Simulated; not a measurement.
# Ta: energies, forces and stress near the listed structure, part 2 of 2

How do energy, forces, pressure and gap of Ta change under further strains and shifts, swapped elements, distortions that keep the symmetry? Each case is one self-consistent run.

DFT PBE, scalar-relativistic, plane waves, PAW. The steps go on from the part before.

### 7 Changed: mp_grid.grid [6, 6, 3], xc r2scan, ecutwfc left out

input.yaml

```yaml
crystal:
  lattice:
    - [2.8628280186, 0.0, 0.0]
    - [-1.4314140093, 2.4792817908, 0.0]
    - [0.0, 0.0, 5.0993988319]
  atoms:
    - { symbol: Nb, position: [0.66666667, 0.33333333, 0.75] }
    - { symbol: Nb, position: [0.33333333, 0.66666667, 0.25] }
kpoints:
  mp_grid: { grid: [6, 6, 3] }
hamiltonian:
  xc: r2scan
scf:
  occupations: { method: gaussian, width: 0.1 }
output:
  forces: true
  eigenvalues: true
  stress: true
```

Started as:

```
> dft run input.yaml --threads 1 --pin off --max-ram 1331MiB --backend cpu --events-out ev --progress --plain --runs-dir out
```

Standard output, cut to the lines that bear on the results:

```text
Warning: RAYON_NUM_THREADS=1 ignored (pool sized by the plan → 1); use --threads N
[...]
Pseudopotentials: kind: paw
Pseudopotential: Nb, paw, valence charge 13, recommended cutoff 500 eV (meta_gga), Nb.paw
Functional definition: r2SCAN
[...]
Crystal: 2 atoms, lattice volume = 36.194 Å³
Basis set: ecut = 500 eV, 907 PW (Γ), exchange–correlation on 96×96×160 points (64 copies of the dense FFT grid, shifted against one another)
Bands: 17, of which v1, the nominal top of the filled ones, is band 13 counted from 1 (12 counted from 0)
Symmetry: 24 space group operations
Space group: P63/mmc (ITA 194), of the structure as read, at distance tolerance 3.3e-5 Å
k-points: 14 of 108
[...]
SCF iter   1: F=—  HF=-9126.661434 eV  |F-HF|=—  |Δ(HF+E_count)|=         —  Δρ=8.55e-3  dr2=1.16e-2  dr2_τ=2.11e-2  ethr=1.77e-3  ⟨swp⟩=5.0  Hψ=1125  notcnv=0
[...]
SCF iter   6: F=-9126.665290 eV  HF=-9126.665290 eV  |F-HF|=6.70e-9  |Δ(HF+E_count)|=   1.36e-7  Δρ=5.71e-6  dr2=5.59e-9  dr2_τ=5.17e-10  ethr=3.85e-10  ⟨swp⟩=4.8  Hψ=935  notcnv=0
[...]
SCF converged after 6 iterations
Free energy (F): -9126.665290 eV
[...]
E sigma→0 (E₀):  -9126.658118 eV
Entropy (-TS):   -0.014345 eV (-7.172 meV/atom)
Fermi energy:    18.152901 eV
[...]
--- Forces (eV/Å), atoms counted from 1 ---
  atom   1  Nb     0.00000000     0.00000000     0.00000000
  atom   2  Nb    -0.00000000    -0.00000000     0.00000000
[...]
--- Stress (GPa, compression-positive) ---
        0.446331       0.000000       0.000000
       -0.000000       0.446331       0.000000
        0.000000       0.000000       7.778770
  P = ⅓ Tr σ = 2.8905 GPa (28.905 kbar)
--- Band table (eV; the first three rows and the last of 14) ---
  k-point 0: bands = ["-38.4753", "-38.3012", "-14.3451", "-13.1793", "-13.0516", "-13.0516", "-12.9416", "-12.9416", "11.4089", "13.8437", "17.2048", "18.3833", "18.3833", "18.6410", "18.9201", "18.9201", "20.7352"]
[...]
```

Wall time 1.6 s (1 thread of an Arm CPU, shared host); peak memory 0.35 GiB.

| run | ending | energy change | pressure (GPa) | gap (eV) | force (eV/Å) | cycles | time |
| --- | --- | --- | --- | --- | --- | --- | --- |
| step 6 | converged | - | 5.1 | 0.00 | 0.00 | 6 | 4.4 s |
| variant | converged | not comparable | 2.9 | 0.00 | 0.00 | 6 | 1.6 s |

Total energies don't compare across a change of functional; the pressure goes from 5.1 to 2.9 GPa. The k-point mesh and cutoff changed too. Cost: 1.6 s against 4.4 s.

### 8 A distortion of lower symmetry

The change: strain xx, yy, zz, yz, xz, xy = -2.5, -3.0, -5.8, +0.0, +0.0, +0.5 %; atoms moved by 0.03 Å root mean square, at most 0.03 Å.

input.yaml

```yaml
crystal:
  lattice:
    - [2.8281238043, 0.0138057711, 0.0]
    - [-1.4021057537, 2.4285344146, 0.0]
    - [0.0, 0.0, 4.8683866412]
  atoms:
    - { symbol: Ta, position: [0.6786103156, 0.3393051528, 0.75] }
    - { symbol: Ta, position: [0.3213896844, 0.6606948472, 0.25] }
basis:
  ecutwfc: 420
kpoints:
  mp_grid: { grid: [16, 16, 8] }
hamiltonian:
  xc: pbe
scf:
  occupations: { method: gaussian, width: 0.1 }
output:
  forces: true
  stress: true
  eigenvalues: true
```

Started as:

```
> dft run input.yaml --threads 1 --pin off --max-ram 1331MiB --backend cpu --events-out ev --progress --plain --runs-dir out
```

Standard output, cut to the lines that bear on the results:

```text
Warning: 4 symmetry operations that the atoms keep within the bar at which the run's group was sought (crystal.symmetry.tolerance 1.0e-5, or twice it) were not taken beside the 4 unitary ones that the detection took (of a slab, those that keep its plane). If the more symmetric cell is [...]
Warning: RAYON_NUM_THREADS=1 ignored (pool sized by the plan → 1); use --threads N
[...]
[... 3 set-up lines as earlier in the session ...]
[...]
Crystal: 2 atoms, lattice volume = 33.531 Å³
Basis set: ecut = 420 eV, 665 PW (Γ), exchange–correlation on 40×40×72 points (8 copies of the dense FFT grid, shifted against one another)
Bands: 17, of which v1, the nominal top of the filled ones, is band 13 counted from 1 (12 counted from 0)
Symmetry: 4 space group operations
k-points: 650 of 2048
[...]
SCF iter   1: F=—  HF=-19863.662345 eV  |F-HF|=—  |Δ(HF+E_count)|=         —  Δρ=6.78e-3  dr2=1.02e-2  ethr=1.77e-3  ⟨swp⟩=5.1  Hψ=49224  notcnv=0
[...]
SCF iter   6: F=-19863.659223 eV  HF=-19863.659223 eV  |F-HF|=5.75e-10  |Δ(HF+E_count)|=  8.26e-10  Δρ=3.68e-6  dr2=2.53e-9  ethr=3.64e-10  ⟨swp⟩=2.5  Hψ=37413  notcnv=0
[...]
SCF converged after 6 iterations
Free energy (F): -19863.659223 eV
[...]
E sigma→0 (E₀):  -19863.654361 eV
Entropy (-TS):   -0.009725 eV (-4.862 meV/atom)
Fermi energy:    20.687595 eV
[...]
--- Forces (eV/Å), atoms counted from 1 ---
  atom   1  Ta     0.12105057     0.06984430    -0.00000000
  atom   2  Ta    -0.12105057    -0.06984430     0.00000000
[...]
--- Stress (GPa, compression-positive) ---
       25.051144       1.188711       0.000000
        1.188711      23.677963      -0.000000
        0.000000      -0.000000      28.046393
  P = ⅓ Tr σ = 25.5918 GPa (255.918 kbar)
--- Band table (eV; the first three rows and the last of 650) ---
  k-point 0: bands = ["-46.6444", "-46.5281", "-13.8996", "-12.6069", "-12.5902", "-12.5655", "-12.4465", "-12.4445", "12.0485", "15.4203", "20.2660", "20.9908", "21.1953", "21.3530", "21.8579", "21.9966", "23.4678"]
[...]
```

It took 15 s on 1 thread of an Arm CPU, shared host; peak memory 0.55 GiB.

Sizes of the forces (eV/Å): Ta1 0.14, Ta2 0.14.

### 9 A distortion that keeps the symmetry

The change: strain xx, yy, zz, yz, xz, xy = +1.7, +1.7, +7.7, +0.0, +0.0, +0.0 %.

input.yaml

```yaml
crystal:
  lattice:
    - [2.9489533048, 0.0, 0.0]
    - [-1.4744766524, 2.5538684765, 0.0]
    - [0.0, 0.0, 5.5627855295]
  atoms:
    - { symbol: Ta, position: [0.66666667, 0.33333333, 0.75] }
    - { symbol: Ta, position: [0.33333333, 0.66666667, 0.25] }
basis:
  ecutwfc: 420
kpoints:
  mp_grid: { grid: [18, 18, 8] }
hamiltonian:
  xc: pbe
scf:
  occupations: { method: gaussian, width: 0.1 }
output:
  forces: true
  stress: true
  eigenvalues: true
  populations: true
  write_density: true
  write_potential: true
  elf: true
  volumetric_format: npy
```

Started as:

```
> dft run input.yaml --threads 1 --pin off --max-ram 1331MiB --backend cpu --events-out ev --progress --plain --runs-dir out
```

Standard output, cut to the lines that bear on the results:

```text
Warning: RAYON_NUM_THREADS=1 ignored (pool sized by the plan → 1); use --threads N
[...]
[... 3 set-up lines as earlier in the session ...]
[...]
Crystal: 2 atoms, lattice volume = 41.895 Å³
Basis set: ecut = 420 eV, 811 PW (Γ), exchange–correlation on 40×40×80 points (8 copies of the dense FFT grid, shifted against one another)
Bands: 17, of which v1, the nominal top of the filled ones, is band 13 counted from 1 (12 counted from 0)
[... 2 set-up lines as earlier in the session ...]
k-points: 185 of 2592
[...]
SCF iter   1: F=—  HF=-19863.660927 eV  |F-HF|=—  |Δ(HF+E_count)|=         —  Δρ=5.10e-3  dr2=1.02e-2  ethr=1.77e-3  ⟨swp⟩=5.0  Hψ=14282  notcnv=0
[...]
SCF iter   6: F=-19863.658969 eV  HF=-19863.658969 eV  |F-HF|=1.24e-10  |Δ(HF+E_count)|=   2.28e-9  Δρ=3.23e-6  dr2=2.60e-9  ethr=3.85e-10  ⟨swp⟩=8.2  Hψ=18192  notcnv=0
[...]
SCF converged after 6 iterations
Free energy (F): -19863.658969 eV
[...]
E sigma→0 (E₀):  -19863.650804 eV
Entropy (-TS):   -0.016330 eV (-8.165 meV/atom)
Fermi energy:    16.016686 eV
[...]
--- Forces (eV/Å), atoms counted from 1 ---
  atom   1  Ta    -0.00000000     0.00000000     0.00000000
  atom   2  Ta     0.00000000     0.00000000     0.00000000
[...]
--- Stress (GPa, compression-positive) ---
      -13.297786      -0.000000      -0.000000
        0.000000     -13.297786       0.000000
       -0.000000       0.000000     -20.902477
  P = ⅓ Tr σ = -15.8327 GPa (-158.327 kbar)
--- Band table (eV; the first three rows and the last of 185) ---
  k-point 0: bands = ["-51.7752", "-51.7494", "-18.5305", "-18.0702", "-17.7974", "-17.7974", "-17.7580", "-17.7580", "8.3526", "11.3035", "15.1265", "15.3264", "16.7290", "16.7290", "17.1019", "17.1019", "19.1300"]
[...]
--- Löwdin populations: 2 sites ---
  site symbol       q [e]
     0     Ta     12.8888
     1     Ta     12.8888
  spilling = 0.008556 (of n_electrons = 26.000000)
```

Wall time 7.6 s (1 thread of an Arm CPU, shared host); peak memory 0.36 GiB.

By site:

| atom | Löwdin electrons |
| --- | --- |
| Ta1 | 12.89 |
| Ta2 | 12.89 |

The Löwdin counts miss 0.22 of the 26 electrons, which the atomic orbitals do not span, so they are no charges.

Density in a lattice plane of the grid's cell (edges 2.95 and 5.56 Å, at 0.333 of the third edge), which holds Ta.

Ten even steps from ' ' (0.17 e/Å³) to '@' (4.29 e/Å³):
```
                        
            ..::--::..  
          ..==##%%##==..
          --%%@@@@@@%%--
..      ..++@@@@##@@@@++
          --%%@@@@@@%%--
          ..==##%%##==..
            ..::--::..  
                        
                        
                        
                        
                        
  ..::..                
..::::::..              
  ..::..                
                        
                        
                        
                        
```
Columns run along the first of these edges and rows up along the second, over one cell in 12 and 20 even steps from the bottom left corner. Atoms in the plane (fractional): Ta at (0.67, 0.75).

ELF in the same plane.

Ten even steps from '0' (0.00) to '9' (0.73):
```
355532233322
245422478742
234324899984
334337964697
434348830388
334337964697
234324899984
245422478742
355532233322
555555445445
332335677765
211124688864
222223578753
355533478743
467643467643
355533478743
222223578753
211124688864
332335677765
555555445445
```
Columns run along the first of these edges and rows up along the second, over one cell in 12 and 20 even steps from the bottom left corner. Atoms in the plane (fractional): Ta at (0.67, 0.75).

Both are smooth fields of the valence electrons: close to the nuclei they are not physical.

The highest ELF values outside the cores: 0.64 between the atoms, 1.9 Å from Ta.

### 10 All points side by side

This closing draws on all 2 parts.

```
step                                         case  energy (meV/atom)  pressure (GPa)  largest force (eV/Å)  gap on the mesh (eV)
   2              a change within the space group               +0.0           -18.8                  0.00                  0.00
   6  one element swapped, cell strained: Ta → Nb                n/a             5.1                  0.00                  0.00
   8               a distortion of lower symmetry             -41.4*            25.6                  0.14                  0.00
   9         a distortion that keeps the symmetry              -39.6           -15.8                  0.00                  0.00
```

Energies are counted from step 2, with the smearing taken to zero; a star marks another k mesh, which can shift energies by itself, so starred rows don't rank against the others. Other atoms or functionals have another zero of energy (n/a). A gap of 0.00 means none on the mesh at this level.

What this shows: Among the distorted cells of the listed formula and level the largest force, 0.14 eV/Å, comes in step 8, shared by 2 atoms. The distorted cells of the listed formula and level show no gap on the mesh. Spin-orbit coupling is left out for Ta.
